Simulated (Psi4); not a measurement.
# HBr (hydrogen bromide): wB97X/cc-pVTZ

Aim: the vertical ionisation energy of HBr (hydrogen bromide) at wB97X/cc-pVTZ, from 2 runs. 

The results are computed with Psi4 1.11.

**Measured values to compare with.**

NIST CCCBDB quotes, for the gas: dipole moment 0.83 D.

The results are compared with them further down.

## Step 1: Starting point

The species is HBr (2 atoms), meant as a singlet with charge 0. SMILES: `Br`. Geometry: relaxed at PBE0-D4/def2-TZVP.

Bond lengths: Br1–H2 1.420 Å.

## Step 2: The energy at wB97X/cc-pVTZ

The input, input.json:

```json
{
  "schema_name": "qcschema_input",
  "schema_version": 1,
  "molecule": {
    "schema_name": "qcschema_molecule",
    "schema_version": 2,
    "symbols": ["Br", "H"],
    "geometry": [-1.13992059, 0.41188471, -0.57646095, 1.13992059, -0.41188471, 0.57646095],
    "molecular_charge": 0,
    "molecular_multiplicity": 1,
    "fix_symmetry": "c1",
    "fix_com": true,
    "fix_orientation": true
  },
  "driver": "energy",
  "model": {
    "method": "wb97x",
    "basis": "cc-pVTZ"
  },
  "keywords": {
    "reference": "rks",
    "puream": true,
    "e_convergence": 1e-09,
    "d_convergence": 1e-08,
    "scf_type": "pk",
    "dft_radial_points": 99,
    "dft_spherical_points": 590,
    "scf_properties": ["MULLIKEN_CHARGES", "QUADRUPOLE", "DIPOLE"]
  }
}
```

On the command line:

```bash
$ psi4 --qcschema input.json -n 1 --memory 2200MB
```

stdout:

```text
[...]
  Running in c1 symmetry.
[...]
  Nuclear repulsion =   13.038750043586015
[...]
  Multiplicity = 1
[...]
  Nalpha       = 18
  Nbeta        = 18
[...]
    Number of basis functions: 57
[...]
   @RKS iter   1: -2574.59564578868549   -1.30934e+00   1.93486e-02 DIIS/ADIIS
[...]
   @RKS iter   9: -2574.83315001107439   -1.59162e-11   7.78438e-09 DIIS
[...]
    Orbital Energies [Eh]
    ---------------------
    Doubly Occupied:
       1A   -482.648908     2A    -62.526821     3A    -56.343426
       4A    -56.339911     5A    -56.339911     6A     -8.802659
       7A     -6.634892     8A     -6.623209     9A     -6.623209
      10A     -2.760381    11A     -2.756787    12A     -2.756787
      13A     -2.747659    14A     -2.747659    15A     -0.922008
      16A     -0.547741    17A     -0.410425    18A     -0.410425
[...]
  @RKS Final Energy: -2574.83315001107439
   => Energetics <=
    Nuclear Repulsion Energy =             13.0387500435860151
    One-Electron Energy =               -3608.3829128729576041
    Two-Electron Energy =                1093.0743226225486069
    DFT Exchange-Correlation Energy =     -72.5633098042510625
    Empirical Dispersion Energy =           0.0000000000000000
    VV10 Nonlocal Energy =                  0.0000000000000000
    Total Energy =                      -2574.8331500110743946
[...]
 Multipole Moments:
 ------------------------------------------------------------------------------------
     Multipole            Electronic (a.u.)      Nuclear  (a.u.)        Total (a.u.)
 ------------------------------------------------------------------------------------
 L = 1.  Multiply by 2.5417464519 to convert [e a0] to [Debye]
 Dipole X            :         39.0783383          -38.7573001            0.3210382
 Dipole Y            :        -14.1200801           14.0040801           -0.1160000
 Dipole Z            :         19.7620222          -19.5996723            0.1623499
 Magnitude           :                                                    0.3779934
 L = 2.  Multiply by 1.3450342976 to convert [e a0^2] to [Debye ang]
 Quadrupole XX       :        -60.0559705           46.7790823          -13.2768882
 Quadrupole XY       :         16.3521431          -16.9025710           -0.5504279
[...]
  Mulliken Charges: (a.u.)
   Center  Symbol    Alpha    Beta     Spin     Total
       1    BR    17.56168 17.56168  0.00000 -0.12336
       2     H     0.43832  0.43832  0.00000  0.12336
   Total alpha = 18.00000, Total beta = 18.00000, Total charge = -0.00000
[...]
```

The result, in JSON:

```text
{
 "driver": "energy",
 "model": {
  "method": "wb97x",
  "basis": "cc-pVTZ"
 },
 "success": true,
 "return_result": -2574.8331500110744,
 "properties": {
  "calcinfo_nbasis": 57,
  "calcinfo_nmo": 57,
  "calcinfo_nalpha": 18,
  "calcinfo_nbeta": 18,
  "calcinfo_natom": 2,
  "nuclear_repulsion_energy": 13.038750043586015,
  "return_energy": -2574.8331500110744,
  "scf_one_electron_energy": -3608.3829128729576,
  "scf_two_electron_energy": 1093.0743226225486,
  "scf_xc_energy": -72.56330980425106,
  "scf_dipole_moment": [0.321038219656927, -0.11599995224440818, 0.16234990289077444],
  "scf_total_energy": -2574.8331500110744,
  "scf_iterations": 9
 }
}
```

It took 26 s on 1 thread of Intel Xeon at 2.70GHz, shared host; peak memory 1.2 GiB.

## Step 3: The doublet cation: energy and gradient at U-wB97X/cc-pVTZ

The input, brh.py:

```python
import psi4

psi4.set_memory(2200000000)
psi4.set_num_threads(1)
psi4.core.set_output_file('brh.out', False)

molecule = psi4.geometry("""
1 2
Br    -1.13992059     0.41188471    -0.57646095
H      1.13992059    -0.41188471     0.57646095
units bohr
symmetry c1
no_reorient
no_com
""")

psi4.set_options({
    'basis': 'cc-pVTZ',
    'reference': 'uks',
    'puream': True,
    'e_convergence': 1e-09,
    'd_convergence': 1e-08,
    'scf_type': 'pk',
    'dft_radial_points': 99,
    'dft_spherical_points': 590,
    'maxiter': 100,
})

e_tot, wfn = psi4.gradient('wb97x', molecule=molecule, return_wfn=True)
psi4.oeprop(wfn, 'DIPOLE', 'MAYER_INDICES', 'MULLIKEN_CHARGES', title='WB97X')
print('gradient / Eh bohr^-1')
print(e_tot.np.round(6))
print(f'energy = {wfn.energy():.10f} Eh')
for k, v in sorted(psi4.core.scalar_variables().items()):
    print(f'{k:45s} {v:18.10f}')
```

On the command line:

```bash
$ python brh.py
```

brh.out, shortened:

```text
[...]
  Running in c1 symmetry.
[...]
  Nuclear repulsion =   13.038750043586015
[...]
  Multiplicity = 2
[...]
  Nalpha       = 18
  Nbeta        = 17
[...]
    Number of basis functions: 57
[...]
   @UKS iter   1: -2574.25679976998845   -9.70494e-01   1.68086e-02 DIIS/ADIIS
[...]
   @UKS iter  11: -2574.40297451405240    1.36424e-12   2.30096e-09 DIIS
[...]
   @S^2 Observed:                7.527640234E-01
[...]
  @UKS Final Energy: -2574.40297451405240
   => Energetics <=
    Nuclear Repulsion Energy =             13.0387500435860151
    One-Electron Energy =               -3594.5987035195157659
    Two-Electron Energy =                1079.5739338910027527
    DFT Exchange-Correlation Energy =     -72.4169549291248416
    Empirical Dispersion Energy =           0.0000000000000000
    VV10 Nonlocal Energy =                  0.0000000000000000
    Total Energy =                      -2574.4029745140519481
[...]
  -Total Gradient:
     Atom            X                  Y                   Z
    ------   -----------------  -----------------  -----------------
       1        0.011510653286    -0.004159116163     0.005820968767
       2       -0.011503912320     0.004156680414    -0.005817559822
[...]
 Multipole Moments:
 ------------------------------------------------------------------------------------
     Multipole            Electronic (a.u.)      Nuclear  (a.u.)        Total (a.u.)
 ------------------------------------------------------------------------------------
 L = 1.  Multiply by 2.5417464519 to convert [e a0] to [Debye]
 Dipole X            :         38.1512200          -38.7573001           -0.6060801
 Dipole Y            :        -13.7850867           14.0040801            0.2189934
 Dipole Z            :         19.2931760          -19.5996723           -0.3064963
 Magnitude           :                                                    0.7136044
[...]
  Mulliken Charges: (a.u.)
   Center  Symbol    Alpha    Beta     Spin     Total
       1    BR    17.62526 16.61330  1.01196  0.76143
       2     H     0.37474  0.38670 -0.01196  0.23857
   Total alpha = 18.00000, Total beta = 17.00000, Total charge =  1.00000
  Mayer Bond Indices:
  Total Bond Index:
  Irrep: 1 Size: 2 x 2
                 1                   2
[...]
```

On the terminal:

```text
gradient / Eh bohr^-1
[[ 0.011511 -0.004159  0.005821]
 [-0.011504  0.004157 -0.005818]]
energy = -2574.4029745141 Eh
CURRENT ENERGY                                  -2574.4029745141
CURRENT REFERENCE ENERGY                        -2574.4029745141
DD SOLVATION ENERGY                                 0.0000000000
DFT FUNCTIONAL TOTAL ENERGY                     -2574.4029745141
DFT TOTAL ENERGY                                -2574.4029745141
DFT VV10 ENERGY                                     0.0000000000
DFT XC ENERGY                                     -72.4169549291
GRID ELECTRONS ALPHA                               17.9999999992
GRID ELECTRONS BETA                                16.9999999992
GRID ELECTRONS TOTAL                               34.9999999984
NUCLEAR REPULSION ENERGY                           13.0387500436
ONE-ELECTRON ENERGY                             -3594.5987035195
PCM POLARIZATION ENERGY                             0.0000000000
PE ENERGY                                           0.0000000000
SCF ITERATION ENERGY                            -2574.4029745141
SCF ITERATIONS                                     11.0000000000
SCF TOTAL ENERGY                                -2574.4029745141
TWO-ELECTRON ENERGY                              1079.5739338910
XC GRID RADIAL POINTS                              99.0000000000
XC GRID SPHERICAL POINTS                          590.0000000000
XC GRID TOTAL POINTS                           109098.0000000000
```

Run time: 82 s. Hardware: 1 thread of Intel Xeon at 2.70GHz, shared host; peak memory 1.2 GiB.

## Step 4: Outcome

At wB97X/cc-pVTZ:

| quantity | value |
| --- | --- |
| singlet HBr: total energy | -2574.83315 Eh |
| singlet HBr: dipole moment | 0.96 D |
| singlet HBr: HOMO energy | -11.17 eV |
| singlet HBr: LUMO energy | 2.00 eV |
| singlet HBr: HOMO–LUMO gap | 13.17 eV |
| doublet cation: total energy | -2574.40297 Eh |
| doublet cation: HOMO energy (highest over α and β) | -20.07 eV |
| doublet cation: LUMO energy (lowest over α and β) | -12.48 eV |
| doublet cation: ⟨S²⟩ | 0.753 |
| doublet cation: largest force on an atom | 0.697 eV/Å |
| vertical ionisation energy (to the doublet cation) | 11.706 eV |

In words: Removing an electron at fixed nuclei costs 11.71 eV (1129 kJ/mol). The negative HOMO energy of the first species, 11.17 eV, lies 0.54 eV below that difference. At wB97X/cc-pVTZ: The measured dipole moment is 0.83 D (NIST CCCBDB); the computed value is 0.13 D (16 %) too high.
